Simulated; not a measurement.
**PbS (Cmcm): relaxations under a series of pressures in Python**

How does PbS (Cmcm) give way under pressure? Aim: relaxations under a series of pressures, for PbS (Cmcm), run from a script.

All numbers are computed with an electronic-structure code, driven from Python. Level of theory: DFT r2SCAN, plane waves, PAW.

### 1 The structure

It takes space group Cmcm (No. 63, orthorhombic). The conventional cell has a = 4.160 Å, b = 11.983 Å, c = 4.279 Å, α = 90.00°, β = 90.00°, γ = 90.00°. Around Pb (site symmetry m2m) lie 5 S at 2.69 to 2.99 Å. S (site symmetry m2m) is surrounded by 5 Pb at 2.69 to 2.99 Å.

The script holds or builds the structure itself.

### 2 The code

File compress_pbs.py:

```python
# -*- coding: utf-8 -*-
import warnings

import dft as az
import numpy as np

config = {
    "smearing": "Fixed",
    "mesh": (6, 6, 6),
    "xc": "r2scan",
}

def edges_and_angles(cell):
    cell = np.asarray(cell)
    a, b, c = np.linalg.norm(cell, axis=1)
    cosines = cell[1] @ cell[2] / (b * c), cell[0] @ cell[2] / (a * c), cell[0] @ cell[1] / (a * b)
    return (a, b, c, *np.degrees(np.arccos(cosines)))

warnings.simplefilter("ignore", az.DeckWarning)

vectors = np.array([
    [2.079953, -5.991297, 0.0],
    [2.079953, 5.991297, 0.0],
    [0.0, 0.0, 4.279321],
])
crystal = (
    az.Lattice.of(vectors)
    .atom("Pb", [0.869437, 0.130563, 0.75])
    .atom("Pb", [0.130563, 0.869437, 0.25])
    .atom("S", [0.645203, 0.354797, 0.75])
    .atom("S", [0.354797, 0.645203, 0.25])
)

calculation = (
    crystal.calculation()
    .occupations(config["smearing"])
    .kpoints(*config["mesh"])
    .pseudopotentials("paw")
    .functional(config["xc"])
)

rows = []
for pressure in [0, 10, 20, 30, 40]:
    res = calculation.relax(cell=True, pressure=pressure).run(threads=1)
    cell = res.lattice.cell_ang
    n_atoms = len(res.lattice.sites)
    volume = abs(np.linalg.det(cell)) / n_atoms
    enthalpy = res.report["free_energy_ev"] / n_atoms + pressure * volume / 160.21766
    rows.append((pressure, volume, enthalpy, *edges_and_angles(cell)))
    print(f"{pressure} GPa done: {volume:.4f} A^3/atom")

print(" P (GPa)  V (A^3/atom)  H (eV/atom)     a       b       c")
for row in rows:
    print("{:8.1f} {:12.4f} {:14.5f} {:7.4f} {:7.4f} {:7.4f}".format(*row[:6]))
p, v = np.array([row[0] for row in rows], float), np.array([row[1] for row in rows])
print("mean bulk modulus between rows (GPa):", np.round(-np.diff(p) / np.diff(np.log(v)), 1))
```

### 3 What the engine is handed

The package turns the script's settings into the engine's input (first run):

```yaml
crystal:
  lattice:
    - [2.079953, -5.991297, 0.0]
    - [2.079953, 5.991297, 0.0]
    - [0.0, 0.0, 4.279321]
  atoms:
    - { symbol: Pb, position: [0.869437, 0.130563, 0.75] }
    - { symbol: Pb, position: [0.130563, 0.869437, 0.25] }
    - { symbol: S, position: [0.645203, 0.354797, 0.75] }
    - { symbol: S, position: [0.354797, 0.645203, 0.25] }
kpoints:
  mp_grid:
    grid: [6, 6, 6]
hamiltonian:
  xc: r2scan
  pseudopotentials:
    kind: paw
scf:
  occupations:
    method: fixed
relax:
  cell:
    p_target: 0.0
```

### 4 The run

Command:

```console
$ python compress_pbs.py
```

The program printed:

```text
0 GPa done: 26.6973 A^3/atom
10 GPa done: 22.4242 A^3/atom
20 GPa done: 20.4763 A^3/atom
30 GPa done: 19.1558 A^3/atom
40 GPa done: 18.1576 A^3/atom
 P (GPa)  V (A^3/atom)  H (eV/atom)     a       b       c
     0.0      26.6973    -6413.98047  6.3537  6.3537  4.2721
    10.0      22.4242    -6412.47536  5.8242  5.8242  4.1478
    20.0      20.4763    -6411.14147  5.6132  5.6132  4.0608
    30.0      19.1558    -6409.90688  5.4695  5.4695  3.9968
    40.0      18.1576    -6408.74369  5.3588  5.3588  3.9471
mean bulk modulus between rows (GPa): [ 57.3 110.  150.  186.9]
```

Wall time 9.7 min (1 thread of Arm Neoverse V1, shared host); peak memory 0.9 GiB.

Lines on the test bed's own set-up are left out of the output.

A comment line of the script is reworded here; the code is as run.

### 5 The runs side by side

One row for each of the 5 runs:

```csv
run,pressure asked (GPa),energy from run 1 (meV/atom),final volume (Å³/atom),pressure (GPa),gap on the mesh (eV),SCF cycles in all,CPU time (s)
1,0,0.00,26.70,-0.02,1.46,28,72
2,10,105.50,22.42,9.99,1.20,48,120
3,20,282.94,20.48,19.99,1.00,48,120
4,30,486.75,19.16,30.00,0.67,53,130
5,40,703.54,18.16,40.00,0.36,63,150
```

### 6 How the relaxation of run 1 went

Relaxation path:

```csv
step,energy from step 1 (eV/cell),largest force component (eV/Å),pressure (GPa),volume (Å³)
1,0.0000,0.0352,-0.06,106.65
2,-0.0001,0.0172,-0.01,106.70
3,-0.0003,0.0108,0.04,106.76
4,-0.0004,0.0022,-0.02,106.79
5,-0.0004,0.0022,-0.02,106.79
```

Step 1 is the start. Step 5 repeats the geometry before it on a plane-wave basis chosen anew for that cell, so its energy need not be comparable with the rows above.

Lengths and angles in the start's conventional setting:

«Before» is this run's own start.

|  | before | after | change |
| --- | --- | --- | --- |
| a (Å) | 4.160 | 4.164 | +0.1 % |
| b (Å) | 11.983 | 12.006 | +0.2 % |
| c (Å) | 4.279 | 4.272 | -0.2 % |
| volume (Å³/atom) | 26.66 | 26.70 | +0.1 % |
| shortest distance (Å) | 2.687 | 2.682 | -0.2 % |
| space group (0.01 Å) | Cmcm | Cmcm | same |

The run keeps the 8 symmetry operations of the start, so it could not have lowered the symmetry.

### 7 The relaxation of run 5, step by step

The steps of the relaxation:

```
step  energy from step 1 (eV/cell)  largest force component (eV/Å)  pressure (GPa)  volume (Å³)
   1                        0.0000                          0.0352           -0.06       106.65
   2                        0.4202                          0.8758           10.90        91.83
   3                        1.4020                          1.1601           24.34        80.99
   4                        2.5314                          0.4225           37.24        73.93
   5                        3.0001                          0.5340           40.68        72.18
   6                        2.8267                          0.0665           40.27        72.58
   7                        2.8221                          0.0182           40.14        72.59
   8                        2.8149                          0.0080           40.03        72.62
   9                        2.8121                          0.0090           40.01        72.63
  10                        2.8138                          0.0092           40.00        72.63
```

Step 1 is the start. Step 10 repeats the geometry before it on a plane-wave basis chosen anew for that cell, so its energy need not be comparable with the rows above. Step 5 was tried and not accepted.

Lengths and angles in the start's conventional setting:

«Before» is this run's own start.

|  | before | after | change |
| --- | --- | --- | --- |
| a (Å) | 4.160 | 3.652 | -12.2 % |
| b (Å) | 11.983 | 10.076 | -15.9 % |
| c (Å) | 4.279 | 3.947 | -7.8 % |
| volume (Å³/atom) | 26.66 | 18.16 | -31.9 % |
| shortest distance (Å) | 2.687 | 2.529 | -5.9 % |
| space group (0.01 Å) | Cmcm | Cmcm | same |

The run keeps the 8 symmetry operations of the start, so it could not have lowered the symmetry.

Under a set pressure the enthalpy E + pV is minimised, so E itself may rise.

### 8 Outcome

```
                                   quantity              value
bulk modulus between neighbouring pressures  57.3 to 186.9 GPa
                              runs compared                  5
                            range of energy    703.54 meV/atom
```

The crystal stiffens as it is compressed. The volume falls from 26.70 Å³ an atom at 0 GPa to 18.16 at 40 GPa, by 32.0 %. Between 0 and 10 GPa, -V dP/dV is about 57 GPa, a mean over that step. In run 1, over 3 moves the cell grew by 0.1 % in volume, and the space group stayed Cmcm. In run 5, the volume shrank by 31.9 % over 7 moves under the 40 GPa asked, and the space group stayed Cmcm. Reading the output:
- At a fixed pressure a relaxation lowers the enthalpy F + PV, while F alone can rise.
- Spin-orbit coupling, which matters for elements this heavy, is left out.
- The structure comes from a database of computed cells and needn't be a stable or known phase.
- Symmetry holds the cell in this phase, so another phase that may be stable under pressure is not reached.
